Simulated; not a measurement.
# Mg (Magnesium): a single-point run

The task is a single-point run on Mg (Magnesium). The structure is shown as the input types it.

Program: an electronic-structure code. Level of theory: Kohn-Sham DFT, with the functional, basis and potentials that each input names (as first typed). These are calculated values, not measurements.

1 further run of the same task is left out (it didn't finish).

**What is known from experiment.**

Magnesium, hexagonal close-packed (P6₃/mmc)

Q: What is the spacing of the hexagonal planes?
A: STEM fringes in the Mg layers of a Mg/Co multilayer give c/2 = 0.26 ± 0.01 nm, matching bulk Mg [3]. This agrees with the hexagonal close-packed structure but is too coarse to test a computed c.

Q: How stiff is it?
A: Nanoindentation of a diamond-polished polycrystal gives a Young modulus of 38 ± 2 GPa [2], below the usual 45 GPa or so.

Q: How well does it conduct?
A: At room temperature, a film on glass has a resistivity of 5.69 ± 0.06 μΩ cm, above the usual 4.4 μΩ cm or so, probably because of surface oxide or impurities [1]. Phonons and defects supply all of this, so a static, perfect crystal would show none.

Q: What do core-level spectra show?
A: XPS of an argon-sputtered film puts Mg 2p at 48.7 eV [6], a doubtful value about 1 eV below the usual one. In ball-milled Mg(B₃H₈)₂–MgH₂, a small, broad X-ray absorption peak near 1300 eV is assigned to metallic Mg at the surface [5].

Q: How does its deposition compare with sodium's?
A: In tetrahydrofuran, cyclic voltammetry places Mg deposition 0.57 V above that of Na [4], which is not a difference of standard potentials.

Sources

[1] "The highly tunable Mg-Ni-H switchable mirror system" (2005, arXiv:cond-mat/0503147)
[2] "Enhancing Magnesium Bioactivity for Biomedical Applications: Effects of Laser Texturing and Sandblasting on Surface Properties" (2024, doi:10.3390/ma17204978)
[3] "Investigation of the thermal stability of Mg/Co periodic multilayers for EUV applications" (2011, arXiv:1112.1292)
[4] "Magnesium-Sodium Hybrid Battery With High Voltage, Capacity and Cyclability" (2018, doi:10.3389/fchem.2018.00611)
[5] "Thermal Conversion of Unsolvated Mg(B3H8)2 to BH4– in the Presence of MgH2" (2021, doi:10.1021/acsaem.1c00159)
[6] "Destabilized Passivation Layer on Magnesium-Based Intermetallics as Potential Anode Active Materials for Magnesium Ion Batteries" (2019, doi:10.3389/fchem.2019.00007)

This is context; the session makes no direct comparison.

## 1. The structure to begin with

Symmetry: P6_3/mmc, No. 194, hexagonal system. Conventional cell: a = 3.191 Å, b = 3.191 Å, c = 5.103 Å, α = 90.00°, β = 90.00°, γ = 120.00°. Mg (site symmetry -6m2) is surrounded by 12 Mg at 3.15 to 3.19 Å.

As a file:

```xyz
2
Lattice="3.1915 0.0000 0.0000 -1.5957 2.7639 0.0000 0.0000 0.0000 5.1027" Properties=species:S:1:pos:R:3 pbc="T T T"
Mg    0.0000    1.8426    1.2757
Mg    1.5957    0.9213    3.8270
```

## 2. Input and run

Input file input.yaml:

```yaml
crystal:
  lattice:
    - [3.19146713566, 0.0, 0.0]
    - [-1.59573356783, 2.76389161483, 0.0]
    - [0.0, 0.0, 5.10269053869]
  atoms:
    - { symbol: Mg, position: [0.333333333333, 0.666666666667, 0.25] }
    - { symbol: Mg, position: [0.666666666667, 0.333333333333, 0.75] }
kpoints:
  mp_grid: { grid: [12, 12, 8] }
scf:
  occupations: { method: fermi_dirac, width: 0.08 }
  max_iter: 80
hamiltonian:
  xc: pbesol
  pseudopotentials: { kind: all_electron, lapw: { basis_error: 0.001 } }
  hubbard: { sites: [{ species: Mg, l: p, u_eff: 40.0 }] }
output:
  forces: true
  stress: true
  eigenvalues: true
  eigenstates:
    nscf_kmesh: { grid: [20, 20, 12] }
    de_dk: true
    e_range: [-14, 14]
  optics:
    e_range: [0, 20]
    de: 0.2
    sigma: 0.1
    bands: { spectra_wanted_up_to: 20 }
    nscf_kmesh: { grid: [20, 20, 12] }
    drude_damping: 0.05
checkpoint:
  write: ck
  write_wavefunctions: false
```

Run with:

```console
dft run input.yaml --threads 1 --pin off --max-ram 3072MiB --backend cpu --events-out ev --progress --plain --runs-dir out
```

Q: Will this input give a usable result? If not, why, and what should change?

This run ends as converged, with warnings (optics on partly filled bands). It gives a pressure of 68 GPa, which is large; a structure far from rest gives such values too, whatever the setting.

The suspect setting: hamiltonian.hubbard.sites is [{species: Mg, l: p, u_eff: 40.0}]. The U is far outside the few eV that correlated shells need; it reshapes the shell's occupations.

Run again and compare: delete hamiltonian.hubbard.sites.

Run times: of two timed runs behind this (inputs of 2 atoms), the shorter took 48 s of wall time and the longer 72 s, on one thread of Intel Xeon Platinum 8488C (Sapphire Rapids). Of these: PBEsol band structure, 48 s. The hosts were shared, so the times are rough. The program was a development build.
